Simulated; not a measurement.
# ScCl: response to strain

Aim: deform ScCl (zz strain of -1 %) and compute stress, forces and field gradients with LAPW, PAW and all-electron datasets made for the crystal.

Program: an electronic-structure code. Level of theory: DFT PBEsol, scalar-relativistic. These are calculated values, not measurements.

## 1. The starting structure

The structure is trigonal, space group R-3m (No. 166). Conventional cell: a = 3.473 Å, b = 3.473 Å, c = 26.710 Å, α = 90.00°, β = 90.00°, γ = 120.00°. Around Sc (site symmetry 3m) lie 3 Cl at 2.59 Å. Cl (site symmetry 3m) is surrounded by 3 Sc at 2.59 Å.

Coordinates:

```
CELL_PARAMETERS angstrom
1.73650 1.00257 8.90333
-1.73650 1.00257 8.90333
0.00000 -2.00514 8.90333
ATOMIC_POSITIONS crystal
Sc 0.21370 0.21370 0.21370
Sc 0.78630 0.78630 0.78630
Cl 0.39140 0.39140 0.39140
Cl 0.60860 0.60860 0.60860
```

Atoms are numbered in the order of the input: Sc1, Sc2, Cl3, Cl4.

## 2. After the deformation

Space group R-3m before, R-3m after.

## 3. Full-potential LAPW

File input.yaml:

```yaml
crystal:
  lattice:
    - [1.7365008168, 1.002569214, 8.8142967]
    - [-1.7365008168, 1.002569214, 8.8142967]
    - [0.0, -2.0051384281, 8.8142967]
  atoms:
    - { symbol: Sc, position: [0.2137, 0.2137, 0.2137] }
    - { symbol: Sc, position: [0.7863, 0.7863, 0.7863] }
    - { symbol: Cl, position: [0.3914, 0.3914, 0.3914] }
    - { symbol: Cl, position: [0.6086, 0.6086, 0.6086] }
kpoints:
  mp_grid: { grid: [10, 10, 10] }
  band_path:
    path:
      - [0.0, 0.0, 0.0]
      - [0.5, 0.5, 0.5]
      - [0.824708273, 0.175291727, 0.5]
      - [0.5, -0.175291727, 0.175291727]
      - [0.5, 0.0, 0.0]
      - [0.0, 0.0, 0.0]
      - [0.3376458635, -0.3376458635, 0.0]
      - [0.6623541365, 0.0, 0.3376458635]
      - [0.5, 0.0, 0.5]
    npoints: 5
scf:
  occupations: { method: fermi_dirac, width: 0.02 }
hamiltonian:
  xc: pbesol
  pseudopotentials: { kind: all_electron, lapw: { basis_error: 0.001 } }
output:
  forces: true
  stress: true
  eigenvalues: true
```

Command:

```bash
> dft run input.yaml --threads 1 --pin off --max-ram 4096MiB --backend cpu --events-out ev --progress --plain --runs-dir out
```

The program printed (excerpt; [...] marks lines left out):

```text
LAPW: plane waves up to 7.715 Å⁻¹, error target 1.0e-3 eV per atom; small_component_spin mean_spin; Cl in spheres of 1.196 Å, 15 of its electrons in bands, Dirac shells []; Sc in spheres of 1.387 Å, 11 of its electrons in bands, Dirac shells []
[...]
Pseudopotentials: kind: all_electron
Pseudopotential: Sc, LAPW, valence charge 11, Koelling and Harmon's equation, gaussian nucleus
Pseudopotential: Cl, LAPW, valence charge 15, Koelling and Harmon's equation, gaussian nucleus
Functional definition: PBEsol
[...]
Crystal: 4 atoms, lattice volume = 92.072 Å³
Basis set: ecut = 226.7549653716711 eV, 729 PW (Γ), FFT grids on a1−a3, a2−a3, a3, exchange–correlation at level 2
Bands: 32, of which v1, the nominal top of the filled ones, is band 26 counted from 1 (25 counted from 0)
Symmetry: 12 space group operations
Space group: R-3m (ITA 166), of the structure as read, at distance tolerance 4.5e-5 Å
k-points: 116 of 1000
[...]
SCF iter   1: F=—  HF=-66627.284341 eV  |F-HF|=—  |Δ(HF+E_count)|=         —  Δρ=2.52e-2  dr2=2.43e0  ethr=4.67e-3  ⟨swp⟩=2.0  Hψ=26012  notcnv=0
[...]
the basis was enlarged: its passes take 308.2 KiB over the memory plan, 1 of 1 planned eigensolver slots
[...]
the basis was enlarged: its passes take 346.5 KiB over the memory plan, 1 of 1 planned eigensolver slots
[...]
SCF iter  13: F=-66626.670765 eV  HF=-66626.670765 eV  |F-HF|=1.57e-9  |Δ(HF+E_count)|=   6.67e-8  Δρ=1.79e-6  dr2=1.24e-9  ethr=4.25e-11  ⟨swp⟩=3.0  Hψ=12461  notcnv=0
[...]
NSCF: frozen V_eff on 41 k-points
SCF converged after 13 iterations
Free energy (F): -66626.670765 eV
[...]
E sigma→0 (E₀):  -66626.662169 eV
Entropy (-TS):   -0.017191 eV (-4.298 meV/atom)
Fermi energy:    7.952805 eV
[...]
--- Forces (eV/Å), atoms counted from 1 ---
  atom   1  Sc     0.00000000    -0.00000000     0.44897932
  atom   2  Sc     0.00000000     0.00000000    -0.44897932
  atom   3  Cl     0.00000000    -0.00000000     0.33526971
  atom   4  Cl     0.00000000     0.00000000    -0.33526971
[...]
--- Stress (GPa, compression-positive) ---
       -1.242874       0.000000       0.000000
        0.000000      -1.242874      -0.000000
        0.000000      -0.000000      -0.692257
  P = ⅓ Tr σ = -1.0593 GPa (-10.593 kbar)
--- Band table (eV; the first three rows and the last of 116) ---
[...]
```

Wall time 1.9 min (1 thread of Arm Neoverse V1, shared host); peak memory 0.7 GiB.

Result: pressure -1.06 GPa; no gap; largest force 0.449 eV/Å.

## 4. PAW on the default files

File input.yaml:

```yaml
crystal:
  lattice:
    - [1.7365008168, 1.002569214, 8.8142967]
    - [-1.7365008168, 1.002569214, 8.8142967]
    - [0.0, -2.0051384281, 8.8142967]
  atoms:
    - { symbol: Sc, position: [0.2137, 0.2137, 0.2137] }
    - { symbol: Sc, position: [0.7863, 0.7863, 0.7863] }
    - { symbol: Cl, position: [0.3914, 0.3914, 0.3914] }
    - { symbol: Cl, position: [0.6086, 0.6086, 0.6086] }
kpoints:
  mp_grid: { grid: [10, 10, 10] }
scf:
  occupations: { method: fermi_dirac, width: 0.02 }
hamiltonian:
  xc: pbesol
  pseudopotentials: { kind: paw }
output:
  forces: true
  stress: true
  eigenvalues: true
  efg: { contact_densities: true }
```

Command:

```bash
> dft run input.yaml --threads 1 --pin off --max-ram 4096MiB --backend cpu --events-out ev --progress --plain --runs-dir out
```

The program printed:

```text
basis.fft_grid_basis auto: the FFT boxes are laid along the combinations [[1, 0, -1], [0, 1, -1], [0, 0, 1]] of the cell's own vectors, 3.473, 3.473 and 9.039 Å long. The dense box has 24×24×64 points. Along the cell's own vectors, as sized, it would have 64×64×64, 7.11 times as many. Of the 12 symmetry operations that the crystal satisfies within crystal.symmetry.tolerance (time reversal apart; of a slab, those that keep its plane) the dense box along the cell's own vectors carries 12, and the one as laid loses 8 of those. basis.fft_grid_basis: typed keeps the cell's own vectors: state it where this run's energies or levels are differenced outside the engine with another run's, or held beside a run that keeps those vectors.
Engine: dft
Pseudopotentials: kind: paw
Pseudopotential: Sc, paw, valence charge 11, recommended cutoff 420 eV (normal)
Pseudopotential: Cl, paw, valence charge 7, recommended cutoff 420 eV (normal)
[... 1 set-up line as earlier in the session ...]
  exchange = pbesol_x
  correlation = pbesol_c
Crystal: 4 atoms, lattice volume = 92.072 Å³
Basis set: ecut = 420 eV, 1781 PW (Γ), FFT grids on a1−a3, a2−a3, a3, exchange–correlation on 48×48×128 points (8 copies of the dense FFT grid, shifted against one another)
Bands: 22, of which v1, the nominal top of the filled ones, is band 18 counted from 1 (17 counted from 0)
[... 2 set-up lines as earlier in the session ...]
k-points: 116 of 1000
Non-local potential: Sc, projectors of the file, l = 0: 3, l = 1: 2, l = 2: 3, l = 3: 1
Non-local potential: Cl, projectors of the file, l = 0: 2, l = 1: 2, l = 2: 2
PAW form: soft (Blöchl's): semilocal exchange-correlation on the pseudo side does not see the compensation charge
PAW frozen core: Sc, regenerated for the run's functional, and the local potential with it (the file was generated under x = pbe(κ = 0.804, μ = 0.2195149727645171), c = pbe(β = 0.06672455060314922))
PAW frozen core: Cl, regenerated for the run's functional, and the local potential with it (the file was generated under x = pbe(κ = 0.804, μ = 0.2195149727645171), c = pbe(β = 0.06672455060314922))
PAW one-centre angular grid: Sc, 590 points (default); XC on 64 Gauss nodes
PAW one-centre angular grid: Cl, 110 points (default); XC on 64 Gauss nodes
Initial density: superposition of atomic densities (neutral atoms: chi_scale 0, normalization atom), corrected by the library's trained network
Initial wavefunctions: pseudopotential atomic-orbital guess
Functional: x = pbesol(κ = 0.804, μ = 0.12345679012345678), c = pbesol(β = 0.046)
SCF iter   1: F=—  HF=-6350.072220 eV  |F-HF|=—  |Δ(HF+E_count)|=         —  Δρ=4.64e-3  dr2=3.28e-2  ethr=1.77e-3  ⟨swp⟩=4.8  Hψ=11217  notcnv=0
preconditioner: auto → LDOS  [metal: Δε(μ)=0.002 eV  Ē_g=7.837 eV  σ=0.020 eV  W_gap=0.03  n_scr=24 (ndim 8)  ℏωp=17.3 eV  f_vac=0.034  D(μ)=12.45/eV (n_scr^D=186)  β→1.0]
SCF iter   2: F=—  HF=-6350.066918 eV  |F-HF|=—  |Δ(HF+E_count)|=   5.30e-3  Δρ=2.58e-3  dr2=5.35e-3  ethr=9.11e-5  ⟨swp⟩=2.3  Hψ=5400  notcnv=0
SCF iter   3: F=—  HF=-6350.065459 eV  |F-HF|=—  |Δ(HF+E_count)|=   1.46e-3  Δρ=7.24e-4  dr2=1.32e-3  ethr=1.49e-5  ⟨swp⟩=2.0  Hψ=4868  notcnv=0
SCF iter   4: F=—  HF=-6350.065338 eV  |F-HF|=—  |Δ(HF+E_count)|=   1.21e-4  Δρ=3.65e-4  dr2=3.81e-4  ethr=3.67e-6  ⟨swp⟩=2.1  Hψ=3340  notcnv=0
SCF iter   5: F=—  HF=-6350.065274 eV  |F-HF|=—  |Δ(HF+E_count)|=   6.34e-5  Δρ=1.74e-4  dr2=9.66e-5  ethr=1.06e-6  ⟨swp⟩=2.7  Hψ=4224  notcnv=0
SCF iter   6: F=—  HF=-6350.065251 eV  |F-HF|=—  |Δ(HF+E_count)|=   2.31e-5  Δρ=4.29e-5  dr2=6.15e-6  ethr=2.68e-7  ⟨swp⟩=2.0  Hψ=3214  notcnv=0
SCF iter   7: F=-6350.065251 eV  HF=-6350.065251 eV  |F-HF|=9.27e-9  |Δ(HF+E_count)|=   1.59e-8  Δρ=1.11e-5  dr2=8.04e-8  ethr=2.78e-10  ⟨swp⟩=4.2  Hψ=12327  notcnv=0
SCF 1 converged in 7 iterations: F = -6350.065251 eV  dr2 = 8.04e-8
SCF converged after 7 iterations
Free energy (F): -6350.065251 eV
Harris-Foulkes:  -6350.065251 eV  (|F-HF|=9.27e-9)
Internal energy: -6350.048081 eV  (E = F + TS)
E sigma→0 (E₀):  -6350.056666 eV
Entropy (-TS):   -0.017170 eV (-4.293 meV/atom)
Fermi energy:    7.478021 eV
--- Per-component energies (eV) ---
  E_band       = -393.375604
  E_kinetic    = 843.798790
  E_local      = -2549.295304  (includes V_loc(G=0)·N_el)
  E_nonlocal   = 224.450157
  E_hartree    = 906.748884
  E_xc         = -419.008317
  E_vxc        = -500.377959  (∫ρ·V_xc dr)
  E_paw        = -3147.036884  (= ΣΔE_a)
  E_vpaw       = -225.452426  (= ΣTr[D̂ρ^β])
  E_aug_tail   = 0.000207  (compensation charges beyond the density's cutoff)
  E_ewald      = -2210.120529
  E_core_change = 0.414914  (= ΣΔE_core)
  E_smearing   = -0.017170  (= −TS)
  E_closure    = 0.000000  (closes the sum)
  Σ components = -6350.065251   (vs F -6350.065251, Δ=0.00e0)
--- Forces (eV/Å), atoms counted from 1 ---
  atom   1  Sc     0.00000000    -0.00000000     0.45001005
  atom   2  Sc     0.00000000     0.00000000    -0.45001005
  atom   3  Cl     0.00000000    -0.00000000     0.33723149
  atom   4  Cl     0.00000000     0.00000000    -0.33723149
  max |Σ_I F_I| component: 0.00e0 eV/Å
--- Stress (GPa, compression-positive) ---
       -1.250457       0.000000       0.000000
        0.000000      -1.250457      -0.000000
        0.000000      -0.000000      -0.709067
  P = ⅓ Tr σ = -1.0700 GPa (-10.700 kbar)
--- PAW observables at the nuclei: V_zz in 10²¹ V/m², potentials from the cell's mean, atoms counted from 1 ---
  atom   1  Sc V_zz =    -1.798473   η = 0.0000   by run symmetry: allowed
            electrostatic potential = -2366.389542 V   contact ρ = 48427.137328 e/Å³
  atom   2  Sc V_zz =    -1.798473   η = 0.0000   by run symmetry: allowed
            electrostatic potential = -2366.389542 V   contact ρ = 48427.137328 e/Å³
  atom   3  Cl V_zz =    +0.924553   η = 0.0000   by run symmetry: allowed
            electrostatic potential = -1775.094180 V   contact ρ = 24018.079514 e/Å³
  atom   4  Cl V_zz =    +0.924553   η = 0.0000   by run symmetry: allowed
            electrostatic potential = -1775.094180 V   contact ρ = 24018.079514 e/Å³
--- Band table (eV; the first three rows and the last of 116) ---
  k-point 0: bands = ["-41.9582", "-41.9209", "-20.7821", "-20.5999", "-20.5999", "-20.5754", "-20.5584", "-20.5584", "-9.3877", "-9.1781", "1.2391", "2.4511", "3.6975", "3.6975", "3.7999", "3.7999", "5.3828", "7.7485", "8.9261", "8.9261", "9.1334", "9.4055"]
  k-point 1: bands = ["-41.9556", "-41.9198", "-20.7747", "-20.6318", "-20.6054", "-20.5772", "-20.5612", "-20.5612", "-9.3377", "-9.1377", "1.3453", "2.5015", "3.3967", "3.4442", "3.6392", "3.7551", "5.5670", "7.6685", "8.7042", "8.9492", "9.1851", "9.4756"]
  k-point 2: bands = ["-41.9483", "-41.9173", "-20.7573", "-20.6876", "-20.6218", "-20.6195", "-20.5686", "-20.5541", "-9.2028", "-9.0302", "1.6215", "2.5539", "2.7130", "2.7980", "3.4970", "3.6323", "5.8757", "7.5177", "8.2568", "9.0690", "9.1025", "9.6447"]
  k-point 115: bands = ["-41.9582", "-41.9209", "-20.7819", "-20.5999", "-20.5999", "-20.5756", "-20.5584", "-20.5584", "-9.3730", "-9.1938", "1.4992", "2.0258", "3.7269", "3.7269", "3.7694", "3.7694", "5.8453", "7.4220", "8.9054", "8.9054", "9.1391", "9.4396"]
```

Run time: 15 s. Hardware: 1 thread of Arm Neoverse V1, shared host; peak memory 0.49 GiB.

In short: pressure -1.07 GPa; no gap; largest force 0.450 eV/Å; Vzz Sc1 -1.80 (η = 0.00), Cl3 0.92 (η = 0.00) (10²¹ V/m²).

(Continued in part 2 of 2.)
